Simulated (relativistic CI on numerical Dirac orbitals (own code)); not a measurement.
# Tl XXIV (Tl²³⁺): levels and lines

What are the lowest levels and the strongest lines of Tl²³⁺? One CI run answers it; runs with one setting changed show what the result hangs on.

The numbers are computed with relativistic CI on numerical Dirac orbitals (own code) version 2 (Dirac-Coulomb-Breit CI, KLI orbitals optimised for each configuration, model QED (radiative potential, 1s self-energy scaled to tabulated hydrogen-like ionisation energies)), except any that are marked as measured or tabulated.

### Step 1. The atom as given

* ion: Tl²³⁺ (Tl XXIV)
* nuclear charge: 81
* electrons: 58
* isotope: A = 205
* first configuration typed: [Kr] 4d10 4f12

The outer shells:

first configuration typed
```
[Kr] core
4d [↑↓][↑↓][↑↓][↑↓][↑↓]
4f [↑↓][↑↓][↑↓][↑↓][↑↓][↑ ][↑ ]
```

### Step 2. Base run

Input settings:

```ini
atom Tl  Z=81  charge=23  electrons=58
nucleus A=205  rms_radius_fm=5.4759
hamiltonian dirac-coulomb  breit=on  qed=on  c_scale=1
orbitals kli  potential=per-configuration
slater_scale 1
correlation none
mixing on
configurations
  [Kr] 4d10 4f12
  [Kr] 4d10 4f11 5s
  [Kr] 4d10 4f10 5s2
  [Kr] 4d10 4f11 5p
  [Kr] 4d10 4f10 5s 5p
  [Kr] 4d9 4f13
  [Kr] 4d10 4f10 5p2
  [Kr] 4d10 4f10 5s 5d
  [Kr] 4d10 4f11 5d
  [Kr] 4d8 4f14
  [Kr] 4d9 4f11 5s2
  [Ar] 3d10 4s2 4p5 4d10 4f13
  [Kr] 4d10 4f11 5f
  [Kr] 4d9 4f12 5s
  [Kr] 4d10 4f11 6s
  [Kr] 4d10 4f11 6p
  [Kr] 4d9 4f12 5p
  [Kr] 4d10 4f11 5g
  [Kr] 4d10 4f11 6d
  [Ar] 3d10 4s 4p6 4d10 4f13
  [Kr] 4d8 4f13 5s
  [Ar] 3d10 4s2 4p4 4d10 4f14
  [Kr] 4d10 4f11 7s
  [Kr] 4d10 4f11 6g
  [Ar] 3d10 4s2 4p5 4d10 4f12 5s
  [Ar] 3d10 4s2 4p5 4d9 4f14
  [Ar] 3d10 4s 4p6 4d10 4f11 5s2
  [Ar] 3d10 4p6 4d10 4f14
  [Ar] 3d10 4s 4p6 4d9 4f14
  [Ar] 3d10 4s 4p6 4d10 4f12 5s
  [Ar] 3d10 4s 4p6 4d9 4f13 5s
  [Ar] 3d10 4s2 4p4 4d10 4f13 5s
  [Ar] 3d10 4s 4p5 4d10 4f14
  [Ar] 3d10 4s 4p6 4d10 4f12 6s
  [Ar] 3d10 4s 4p6 4d10 4f12 7s
end
```

Main fields of the result record, rounded:

```text
status: converged
levels [i, E_cm, J2, conf, term, w_term, jj, w_jj, g, tau_s, A_per_gI_MHz, B_per_Q_MHz]:
  - [0, 0, 12, "4s2 4p6 4d10 4f12", "3H", 0.9781, "4f7/2^6", 0.9427, 1.16, "-", 2893, -6061]
  - [1, 10321.597, 8, "4s2 4p6 4d10 4f12", "3F", 0.5953, "4f7/2^6", 0.9974, 1.136, 1.423e+04, 2888, 557.2]
  - [2, 35655.794, 10, "4s2 4p6 4d10 4f12", "3H", 0.9995, "4f5/2^5 4f7/2^7", 0.9995, 1.03, 0.0008358, 3719, -5415]
  - [3, 39376.549, 4, "4s2 4p6 4d10 4f12", "3F", 0.455, "4f7/2^6", 0.8178, 0.896, 41.36, 3212, 3171]
  - [4, 45883.271, 8, "4s2 4p6 4d10 4f12", "3H", 0.3696, "4f5/2^5 4f7/2^7", 0.9678, 1.009, 0.002028, 3682, -1798]
  - [5, 49348.249, 6, "4s2 4p6 4d10 4f12", "3F", 0.9992, "4f5/2^5 4f7/2^7", 0.9992, 1.08, 0.001076, 3339, 1627]
  - [6, 78972.003, 4, "4s2 4p6 4d10 4f12", "3P", 0.5161, "4f5/2^5 4f7/2^7", 0.6246, 1.123, 0.0009703, 3171, 1751]
  - [7, 79622.633, 8, "4s2 4p6 4d10 4f12", "3H", 0.5791, "4f5/2^4 4f7/2^8", 0.9666, 0.895, 0.0005036, 4999, -3475]
  - [8, 88378.145, 0, "4s2 4p6 4d10 4f12", "3P", 0.824, "4f7/2^6", 0.8279, "-", 0.7788, "-", "-"]
  - [9, 93440.082, 12, "4s2 4p6 4d10 4f12", "1I", 0.978, "4f5/2^5 4f7/2^7", 0.9427, 1, 0.001593, 3790, -1.205e+04]
  - [10, 100657.11, 2, "4s2 4p6 4d10 4f12", "3P", 0.9986, "4f5/2^5 4f7/2^7", 0.9986, 1.498, 0.001493, 113.1, -1820]
  - [11, 114936.82, 4, "4s2 4p6 4d10 4f12", "1D", 0.4703, "4f5/2^4 4f7/2^8", 0.7696, 1.138, 0.0004534, 4305, 4055]
  - [12, 190760.7, 0, "4s2 4p6 4d10 4f12", "1S", 0.8228, "4f5/2^4 4f7/2^8", 0.8275, "-", 0.0001442, "-", "-"]
  - [13, 435868.53, 16, "4s2 4p6 4d10 4f11 5s", "5I*", 0.9235, "4f7/2^5 5s", 0.845, 1.238, "-", 4.124e+04, -2826]
  - [14, 449341.91, 14, "4s2 4p6 4d10 4f11 5s", "5I*", 0.4831, "4f7/2^5 5s", 0.7727, 1.145, 7.469e-05, -2.609e+04, -2682]
  - [15, 467030.46, 10, "4s2 4p6 4d10 4f11 5s", "5F*", 0.4392, "4f7/2^5 5s", 0.9339, 1.247, 2.126e-05, 6.045e+04, 2393]
  - [16, 470326.81, 12, "4s2 4p6 4d10 4f11 5s", "5I*", 0.4559, "4f7/2^5 5s", 0.5519, 1.141, 1.278e-05, 3.279e+04, -534]
  - [17, 473683.18, 8, "4s2 4p6 4d10 4f11 5s", "3H*", 0.2486, "4f7/2^5 5s", 0.8756, 0.9876, 8.561e-06, -5.46e+04, 1543]
  - [18, 476478.92, 14, "4s2 4p6 4d10 4f11 5s", "5I*", 0.4857, "4f5/2^5 4f7/2^6 5s", 0.8413, 1.152, 0.0002141, 3.78e+04, -2468]
  - [19, 476932.5, 10, "4s2 4p6 4d10 4f11 5s", "5I*", 0.3069, "4f7/2^5 5s", 0.6102, 1.014, 6.198e-06, -3.618e+04, 324.4]
  - [20, 480961.91, 12, "4s2 4p6 4d10 4f11 5s", "3I*", 0.347, "4f5/2^5 4f7/2^6 5s", 0.6733, 1.103, 4.981e-05, -9447, -1731]
  - [21, 482084.81, 4, "4s2 4p6 4d10 4f11 5s", "5S*", 0.3963, "4f7/2^5 5s", 0.8552, 1.588, 3.169e-06, 1.527e+05, 2259]
  - [22, 487930.97, 2, "4s2 4p6 4d10 4f11 5s", "3D*", 0.3875, "4f7/2^5 5s", 0.9315, 0.8284, 3.24e-06, -1.479e+05, 1591]
  - [23, 496357.94, 8, "4s2 4p6 4d10 4f11 5s", "5I*", 0.3458, "4f5/2^5 4f7/2^6 5s", 0.8103, 0.9696, 1.777e-05, -3.031e+04, 1346]
  - [24, 500190.68, 10, "4s2 4p6 4d10 4f11 5s", "1H*", 0.2789, "4f5/2^5 4f7/2^6 5s", 0.7855, 1.095, 2.365e-05, 4.664e+04, 11.06]
  - [25, 501740.54, 6, "4s2 4p6 4d10 4f11 5s", "5F*", 0.6221, "4f5/2^5 4f7/2^6 5s", 0.5184, 1.259, 5.811e-06, 6.025e+04, -1174]
  - [26, 504286.6, 4, "4s2 4p6 4d10 4f11 5s", "5F*", 0.481, "4f5/2^5 4f7/2^6 5s", 0.6251, 1.195, 1.02e-05, -72.52, -729.2]
  - [27, 504885.41, 12, "4s2 4p6 4d10 4f11 5s", "5G*", 0.4692, "4f5/2^5 4f7/2^6 5s", 0.7632, 1.178, 6.651e-05, 4.645e+04, -1145]
  - [28, 507832.65, 8, "4s2 4p6 4d10 4f11 5s", "5F*", 0.4414, "4f5/2^5 4f7/2^6 5s", 0.6657, 1.194, 3.041e-05, 4.529e+04, 1308]
  - [29, 508495.21, 10, "4s2 4p6 4d10 4f11 5s", "5I*", 0.264, "4f5/2^5 4f7/2^6 5s", 0.5116, 1.048, 3.937e-05, -2.44e+04, -785.5]
  - [30, 514991.79, 6, "4s2 4p6 4d10 4f11 5s", "3F*", 0.3617, "4f5/2^5 4f7/2^6 5s", 0.7927, 1.018, 7.757e-06, -3.083e+04, 1394]
  - [31, 515153.82, 4, "4s2 4p6 4d10 4f11 5s", "1D*", 0.2954, "4f5/2^5 4f7/2^6 5s", 0.5839, 1.205, 8.402e-06, 6.31e+04, 467.6]
  - [32, 516382.1, 2, "4s2 4p6 4d10 4f11 5s", "3S*", 0.4245, "4f5/2^5 4f7/2^6 5s", 0.9195, 1.052, 8.313e-06, -1.468e+05, 162]
  - [33, 518152.42, 8, "4s2 4p6 4d10 4f11 5s", "5G*", 0.4095, "4f5/2^5 4f7/2^6 5s", 0.5621, 1.147, 1.619e-05, 4.85e+04, 732.4]
  - [34, 518516.13, 16, "4s2 4p6 4d10 4f11 5s", "3K*", 0.8241, "4f5/2^5 4f7/2^6 5s", 0.7554, 1.119, 0.0007285, 4.155e+04, -7161]
  - "... 365 more rows left out ..."
lines, the strongest and those to the lowest levels [upper, lower, type, S_au, A_per_s, branching]:
  - [2, 0, "M1", 10.57, 1175, 0.9818]
  - [4, 1, "M1", 3.562, 480.2, 0.9739]
  - [5, 1, "M1", 4.007, 917.7, 0.9871]
  - [7, 2, "M1", 6.232, 1587, 0.7994]
  - [9, 0, "M1", 0.3153, 533.8, 0.8504]
  - [9, 2, "M1", 0.2337, 93.55, 0.1491]
  - [212, 13, "E1", 3.66, 1.126e+11, 0.9996]
  - [221, 13, "E1", 1.968, 7.048e+10, 0.6277]
  - [224, 14, "E1", 2.067, 9.245e+10, 0.8702]
  - [242, 18, "E1", 3.016, 1.018e+11, 0.9099]
  - [249, 16, "E1", 2.361, 9.464e+10, 0.8263]
  - [278, 27, "E1", 2.398, 9.413e+10, 0.8208]
  - [287, 34, "E1", 3.654, 1.095e+11, 0.994]
  - [314, 38, "E1", 2.388, 9.401e+10, 0.8273]
  - [322, 48, "E1", 2.149, 7.222e+10, 0.6388]
  - [332, 57, "E1", 4.08, 1.078e+11, 1]
  - [371, 57, "E1", 2.442, 8.148e+10, 0.6818]
  - [381, 76, "E1", 3.585, 1.037e+11, 0.9655]
n_levels_all: 9968
total_energy [Ha]: -20015.900603
configurations [conf, odd, states, E_av_cm, breit_Ha, qed_Ha, corr_Ha]:
  - ["4s2 4p6 4d10 4f12", 0, 91, 56380.4, 23.54, 16.25, "-"]
  - ["4s2 4p6 4d10 4f11 5s", 1, 728, 556230, 23.56, 16.27, "-"]
  - ["4s2 4p6 4d10 4f10 5s2", 0, 1001, 1.13255e+06, 23.57, 16.29, "-"]
  - ["4s2 4p6 4d10 4f11 5p", 0, 2184, 1.12592e+06, 23.56, 16.25, "-"]
  - ["4s2 4p6 4d10 4f10 5s 5p", 1, 12012, 1.67916e+06, 23.58, 16.27, "-"]
  - ["4s2 4p6 4d9 4f13", 1, 140, 2.30231e+06, 23.51, 16.25, "-"]
  - ["4s2 4p6 4d10 4f10 5p2", 0, 15015, 2.27288e+06, 23.58, 16.26, "-"]
  - ["4s2 4p6 4d10 4f10 5s 5d", 0, 20020, 2.44059e+06, 23.56, 16.27, "-"]
  - ["4s2 4p6 4d10 4f11 5d", 1, 3640, 1.86564e+06, 23.54, 16.25, "-"]
  - ["4s2 4p6 4d8 4f14", 0, 45, 4.56594e+06, 23.49, 16.25, "-"]
  - ["4s2 4p6 4d9 4f11 5s2", 1, 3640, 3.35698e+06, 23.55, 16.29, "-"]
  - ["4s2 4p5 4d10 4f13", 0, 84, 4.37935e+06, 23.47, 16.24, "-"]
  - ["4s2 4p6 4d10 4f11 5f", 0, 5096, 2.63309e+06, 23.54, 16.25, "-"]
  - ["4s2 4p6 4d9 4f12 5s", 0, 1820, 2.7918e+06, 23.53, 16.27, "-"]
  - "... 21 more rows left out ..."
radial 4s2 4p6 4d10 4f12 [Ha, bohr]: {"<r^-3>(4f)": 39.167, "<r^1>(4f)": 0.42733, "<r^2>(4f)": 0.21266, "<r^4>(4f)": 0.078071, "<r^6>(4f)": 0.044449, "F2(4f,4f)": 1.0931, "F4(4f,4f)": 0.70558, "F6(4f,4f)": 0.51369, "zeta(4f)": 0.050621}
radial 4s2 4p6 4d10 4f11 5s [Ha, bohr]: {"<r^-3>(4f)": 39.952, "<r^1>(4f)": 0.42337, "<r^2>(4f)": 0.20859, "<r^4>(4f)": 0.075053, "<r^6>(4f)": 0.041988, "F2(4f,4f)": 1.1054, "F4(4f,4f)": 0.71409, "F6(4f,4f)": 0.52007, "zeta(4f)": 0.051862, "<r^1>(5s)": 0.75861, "<r^2>(5s)": 0.64068, "<r^4>(5s)": 0.5573, "G3(4f,5s)": 0.17201}
ionisation_energy [eV]: 712.374
```

Wall time 9.9 s (1 thread, shared host).

The same levels in spectroscopic notation (° marks odd parity):

```csv
level,energy (cm⁻¹),LS purity (%),jj purity (%),radiative lifetime (s)
4f12 3H6,0.0,98,94,-
4f12 [4f7/2^6] J=4,10321.6,60,100,1.4e+04
4f12 3H5,35656,100,100,0.00084
4f12 [4f7/2^6] J=2,39377,45,82,41
4f12 [4f5/2^5 4f7/2^7] J=4,45883,37,97,0.002
4f12 3F3,49348,100,100,0.0011
4f12 3P2,78972,52,62,0.00097
4f12 [4f5/2^4 4f7/2^8] J=4,79623,58,97,0.0005
4f12 3P0,88378,82,83,0.78
4f12 1I6,93440,98,94,0.0016
4f12 3P1,100657,100,100,0.0015
4f12 [4f5/2^4 4f7/2^8] J=2,114937,47,77,0.00045
4f12 1S0,190761,82,83,0.00014
4f11 5s 5I°8,435869,92,85,-
```

Where the configurations lie:

```csv
configuration,levels among the lowest 60,parity,lowest (cm⁻¹),highest (cm⁻¹)
4f12,13,even,0.0,190761
4f11 5s,47,odd,435869,560443
```

The strongest allowed lines among the lowest 400 of 9968 levels, ranked by gA:

```csv
upper,lower,wavelength (nm),A (1/s)
4f11 5p 3M10,4f11 5s 3L°9,15.40,1.08e+11
4f11 5p 5K9,4f11 5s 5I°8,15.14,1.13e+11
4f11 5p 3L9,4f11 5s 3K°8,15.27,1.09e+11
4f11 5p [4f5/2^4 4f7/2^7 5p3/2] J=9,4f11 5s [4f5/2^4 4f7/2^7 5s] J=8°,15.45,1.04e+11
4f11 5p [4f5/2^5 4f7/2^6 5p3/2] J=8,4f11 5s [4f5/2^5 4f7/2^6 5s] J=7°,15.23,1.02e+11
4f11 5p [4f5/2^5 4f7/2^6 5p3/2] J=9 (ii),4f11 5s 3L°9,14.73,8.15e+10
4f11 5p 3I7 + 5K (iii),4f11 5s 5I°6 + 3H°,14.99,9.46e+10
4f11 5p 5H7 + 3K (ii),4f11 5s [4f5/2^5 4f7/2^6 5s] J=6° (ii),15.10,9.41e+10
4f11 5p 3I7 (iv),4f11 5s [4f5/2^4 4f7/2^7 5s] J=6°,15.08,9.4e+10
4f11 5p [4f5/2^5 4f7/2^6 5p3/2] J=8 (iii),4f11 5s [4f5/2^5 4f7/2^6 5s] J=7° (iii),15.25,7.22e+10
```

(Continued in part 2 of 2.)
